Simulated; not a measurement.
# BN: stress in a strained cell

BN is deformed so: equal xx and yy strain of -1 %. What stress and forces result, by LAPW, PAW and all-electron datasets made for the crystal?

Computed with an electronic-structure code (DFT PBEsol, scalar-relativistic, unless a step's input says otherwise).

### 1 The system as given

The structure is hexagonal, space group P6_3/mmc (No. 194). Conventional cell: a = 2.504 Å, b = 2.504 Å, c = 6.661 Å, α = 90.00°, β = 90.00°, γ = 120.00°. B (site symmetry -6m2) is surrounded by 3 N at 1.45 Å. N (site symmetry -6m2) has 3 B at 1.45 Å as nearest neighbours.

As a file:

```
CELL_PARAMETERS angstrom
2.50399 0.00000 0.00000
-1.25200 2.16852 0.00000
0.00000 0.00000 6.66120
ATOMIC_POSITIONS crystal
B 0.33333 0.66667 0.25000
B 0.66667 0.33333 0.75000
N 0.33333 0.66667 0.75000
N 0.66667 0.33333 0.25000
```

Atoms are numbered in the order of the input: B1, B2, N3, N4.

### 2 The deformed structure

Space group P6_3/mmc before, P6_3/mmc after.

### 3 LAPW, all electrons

File input.yaml:

```yaml
crystal:
  lattice:
    - [2.4789517873, 0.0, 0.0]
    - [-1.2394758937, 2.1468352225, 0.0]
    - [0.0, 0.0, 6.6612]
  atoms:
    - { symbol: B, position: [0.3333333333, 0.6666666667, 0.25] }
    - { symbol: B, position: [0.6666666667, 0.3333333333, 0.75] }
    - { symbol: "N", position: [0.3333333333, 0.6666666667, 0.75] }
    - { symbol: "N", position: [0.6666666667, 0.3333333333, 0.25] }
kpoints:
  mp_grid: { grid: [11, 11, 4] }
  band_path:
    path:
      - [0.0, 0.0, 0.0]
      - [0.5, 0.0, 0.0]
      - [0.3333333333, 0.3333333333, 0.0]
      - [0.0, 0.0, 0.0]
      - [0.0, 0.0, 0.5]
      - [0.5, 0.0, 0.5]
      - [0.3333333333, 0.3333333333, 0.5]
      - [0.0, 0.0, 0.5]
      - [0.5, 0.0, 0.5]
    npoints: 5
scf:
  occupations: { method: fermi_dirac, width: 0.02 }
hamiltonian:
  xc: pbesol
  pseudopotentials: { kind: all_electron, lapw: { basis_error: 0.001 } }
output:
  forces: true
  stress: true
  eigenvalues: true
```

Run with:

```bash
$ dft run input.yaml --threads 1 --pin off --max-ram 6144MiB --backend cpu --events-out ev --progress --plain --runs-dir out
```

Output, shortened:

```text
LAPW: plane waves up to 11.848 Å⁻¹, error target 1.0e-3 eV per atom; small_component_spin mean_spin; B in spheres of 0.677 Å, 5 of its electrons in bands, Dirac shells []; N in spheres of 0.754 Å, 7 of its electrons in bands, Dirac shells []
[...]
Pseudopotentials: kind: all_electron
Pseudopotential: B, LAPW, valence charge 5, Koelling and Harmon's equation, gaussian nucleus
Pseudopotential: N, LAPW, valence charge 7, Koelling and Harmon's equation, gaussian nucleus
Functional definition: PBEsol
[...]
Crystal: 4 atoms, lattice volume = 35.450 Å³
Basis set: ecut = 534.8064000553113 eV, 997 PW (Γ), exchange–correlation at level 2
Bands: 16, of which v1, the nominal top of the filled ones, is band 12 counted from 1 (11 counted from 0)
Symmetry: 24 space group operations
Space group: P63/mmc (ITA 194), of the structure as read, at distance tolerance 3.3e-5 Å
k-points: 48 of 484
[...]
SCF iter   1: F=—  HF=-4324.105665 eV  |F-HF|=—  |Δ(HF+E_count)|=         —  Δρ=1.58e-1  dr2=8.68e0  ethr=3.61e-2  ⟨swp⟩=2.2  Hψ=5500  notcnv=0
[...]
the basis was enlarged: its passes take 96.7 KiB over the memory plan, 1 of 1 planned eigensolver slots
[...]
SCF iter   7: F=-4320.374026 eV  HF=-4320.374026 eV  |F-HF|=4.53e-10  |Δ(HF+E_count)|=   2.56e-7  Δρ=1.41e-6  dr2=4.21e-10  ethr=1.13e-9  ⟨swp⟩=3.0  Hψ=1977  notcnv=0
[...]
NSCF: frozen V_eff on 41 k-points
SCF converged after 7 iterations
Free energy (F): -4320.374026 eV
[...]
E sigma→0 (E₀):  -4320.374026 eV
Fermi energy:    7.169861 eV
[...]
--- Forces (eV/Å), atoms counted from 1 ---
  atom   1  B     -0.00000000     0.00000000    -0.00000000
  atom   2  B      0.00000000    -0.00000000     0.00000000
  atom   3  N      0.00000000     0.00000000    -0.00000000
  atom   4  N     -0.00000000    -0.00000000     0.00000000
[...]
--- Stress (GPa, compression-positive) ---
       11.522934      -0.000000       0.000000
       -0.000000      11.522934       0.000000
        0.000000       0.000000       0.910599
  P = ⅓ Tr σ = 7.9855 GPa (79.855 kbar)
--- Band table (eV; the first three rows and the last of 48) ---
  k-point 0: bands = ["-367.7118", "-367.7118", "-165.3946", "-165.3946", "-12.9397", "-12.6465", "-1.4314", "0.6932", "3.7189", "3.7189", "3.7533", "3.7533", "10.0283", "15.2263", "16.7594", "16.7594"]
[...]
```

It took 14 s on 1 thread of Intel Xeon Platinum 8488C (Sapphire Rapids), shared host; peak memory 0.41 GiB.

This run gives: pressure 7.99 GPa; gap 4.20 eV, indirect from M–K to M.

### 4 PAW with frozen cores

File input.yaml:

```yaml
crystal:
  lattice:
    - [2.4789517873, 0.0, 0.0]
    - [-1.2394758937, 2.1468352225, 0.0]
    - [0.0, 0.0, 6.6612]
  atoms:
    - { symbol: B, position: [0.3333333333, 0.6666666667, 0.25] }
    - { symbol: B, position: [0.6666666667, 0.3333333333, 0.75] }
    - { symbol: "N", position: [0.3333333333, 0.6666666667, 0.75] }
    - { symbol: "N", position: [0.6666666667, 0.3333333333, 0.25] }
kpoints:
  mp_grid: { grid: [11, 11, 4] }
scf:
  occupations: { method: fermi_dirac, width: 0.02 }
hamiltonian:
  xc: pbesol
  pseudopotentials: { kind: paw }
output:
  forces: true
  stress: true
  eigenvalues: true
  efg: { contact_densities: true }
```

Run with:

```bash
$ dft run input.yaml --threads 1 --pin off --max-ram 6144MiB --backend cpu --events-out ev --progress --plain --runs-dir out
```

Output, shortened:

```text
[...]
Pseudopotentials: kind: paw
Pseudopotential: B, paw, valence charge 3, recommended cutoff 420 eV (normal)
Pseudopotential: N, paw, valence charge 5, recommended cutoff 420 eV (normal)
Functional definition: PBEsol
[...]
Crystal: 4 atoms, lattice volume = 35.450 Å³
Basis set: ecut = 420 eV, 665 PW (Γ), exchange–correlation on 36×36×90 points (8 copies of the dense FFT grid, shifted against one another)
Bands: 12, of which v1, the nominal top of the filled ones, is band 8 counted from 1 (7 counted from 0)
Symmetry: 24 space group operations
Space group: P63/mmc (ITA 194), of the structure as read, at distance tolerance 3.3e-5 Å
k-points: 48 of 484
[...]
SCF iter   1: F=—  HF=-1067.534435 eV  |F-HF|=—  |Δ(HF+E_count)|=         —  Δρ=8.46e-3  dr2=2.33e-2  ethr=1.77e-3  ⟨swp⟩=6.3  Hψ=3579  notcnv=0
[...]
       -0.000000      11.566050       0.000000
        0.000000       0.000000       0.889660
  P = ⅓ Tr σ = 8.0073 GPa (80.073 kbar)
--- PAW observables at the nuclei: V_zz in 10²¹ V/m², potentials from the cell's mean, atoms counted from 1 ---
  atom   1  B  V_zz =    +2.849991   η = 0.0000   by run symmetry: allowed
            electrostatic potential = -322.564101 V   contact ρ = 482.225308 e/Å³
  atom   2  B  V_zz =    +2.849991   η = 0.0000   by run symmetry: allowed
            electrostatic potential = -322.564101 V   contact ρ = 482.225308 e/Å³
  atom   3  N  V_zz =    +0.196384   η = 0.0000   by run symmetry: allowed
            electrostatic potential = -512.096745 V   contact ρ = 1401.143335 e/Å³
  atom   4  N  V_zz =    +0.196384   η = 0.0000   by run symmetry: allowed
            electrostatic potential = -512.096745 V   contact ρ = 1401.143335 e/Å³
--- Band table (eV; the first three rows and the last of 48) ---
  k-point 0: bands = ["-13.1280", "-12.8342", "-1.6214", "0.5029", "3.5356", "3.5356", "3.5695", "3.5695", "9.8364", "15.0350", "16.5861", "16.5861"]
[...]
```

Run time: 1.5 s. Hardware: 1 thread of Intel Xeon Platinum 8488C (Sapphire Rapids), shared host; peak memory 0.36 GiB.

This run gives: pressure 8.01 GPa; gap on the k mesh 4.29 eV; Vzz B1 2.85 (η = 0.00), N3 0.20 (η = 0.00) (10²¹ V/m²).

### 5 All-electron PAW on datasets made for the crystal

input.yaml: that of step 4 with these lines changed.

```diff
@@ -16,3 +16,3 @@
   xc: pbesol
-  pseudopotentials: { kind: paw }
+  pseudopotentials: { kind: all_electron, datasets: crystal }
 output:
```

Run with:

```bash
$ dft run input.yaml --threads 1 --pin off --max-ram 6144MiB --backend cpu --events-out ev --progress --plain --runs-dir out
```

Output, shortened:

```text
[...]
Pseudopotentials: kind: all_electron
Pseudopotential: B, paw, valence charge 5, recommended cutoff 580 eV (normal), Koelling and Harmon's equation, gaussian nucleus
Pseudopotential: N, paw, valence charge 5, recommended cutoff 580 eV (normal), Koelling and Harmon's equation, gaussian nucleus
Functional definition: PBEsol
[...]
Crystal: 4 atoms, lattice volume = 35.450 Å³
Basis set: ecut = 580 eV, 1119 PW (Γ), exchange–correlation on 40×40×108 points (8 copies of the dense FFT grid, shifted against one another)
Bands: 12, of which v1, the nominal top of the filled ones, is band 8 counted from 1 (7 counted from 0)
Symmetry: 24 space group operations
Space group: P63/mmc (ITA 194), of the structure as read, at distance tolerance 3.3e-5 Å
k-points: 48 of 484
[...]
        0.000000       0.000000       0.914321
  P = ⅓ Tr σ = 7.9853 GPa (79.853 kbar)
  It holds what live shells' own plane waves past their cutoff add
--- PAW observables at the nuclei: V_zz in 10²¹ V/m², potentials from the cell's mean, atoms counted from 1 ---
  atom   1  B  V_zz =    +2.910739   η = 0.0000   by run symmetry: allowed
            electrostatic potential = -321.740406 V   contact ρ = 482.245399 e/Å³
  atom   2  B  V_zz =    +2.910739   η = 0.0000   by run symmetry: allowed
            electrostatic potential = -321.740406 V   contact ρ = 482.245399 e/Å³
  atom   3  N  V_zz =    +0.352256   η = 0.0000   by run symmetry: allowed
            electrostatic potential = -511.253109 V   contact ρ = 1401.385883 e/Å³
  atom   4  N  V_zz =    +0.352256   η = 0.0000   by run symmetry: allowed
            electrostatic potential = -511.253109 V   contact ρ = 1401.385883 e/Å³
--- Band table (eV; the first three rows and the last of 48) ---
  k-point 0: bands = ["-12.9397", "-12.6464", "-1.4314", "0.6932", "3.7188", "3.7188", "3.7533", "3.7533", "10.0285", "15.2264"]
[...]
```

It took 6 s on 1 thread of Intel Xeon Platinum 8488C (Sapphire Rapids), shared host; peak memory 0.53 GiB.

Result: pressure 7.99 GPa; gap on the k mesh 4.29 eV; Vzz B1 2.91 (η = 0.00), N3 0.35 (η = 0.00) (10²¹ V/m²).

### 6 Stress and forces compared

Stress (GPa, compression positive):

| method | xx | yy | zz | yz | xz | xy |
| --- | --- | --- | --- | --- | --- | --- |
| LAPW | 11.52 | 11.52 | 0.91 | 0.00 | 0.00 | 0.00 |
| PAW | 11.57 | 11.57 | 0.89 | 0.00 | 0.00 | 0.00 |
| crystal datasets | 11.52 | 11.52 | 0.91 | 0.00 | 0.00 | 0.00 |

| method | pressure (GPa) | gap on the k mesh (eV) | Vzz B1 (10²¹ V/m²) | Vzz N3 (10²¹ V/m²) | SCF cycles, all passes |
| --- | --- | --- | --- | --- | --- |
| LAPW | 7.99 | 4.29 | – | – | 7 |
| PAW | 8.01 | 4.29 | 2.85 | 0.20 | 6 |
| crystal datasets | 7.99 | 4.29 | 2.91 | 0.35 | 8 |

### 7 Summary of results

| quantity | value |
| --- | --- |
| pressure | LAPW 7.99, PAW 8.01, crystal datasets 7.99 GPa |
| largest shear or deviatoric stress (LAPW) | 7.07 GPa |

The largest part of the stress beyond the pressure is 7.07 GPa in size, in the zz component; the atoms are carried along and not relaxed. No run of the undeformed cell stands beside it, so the pressure holds what the given cell had before the change. PAW: stress within 0.04 GPa of LAPW. Crystal datasets: stress within 0.01 GPa of LAPW.
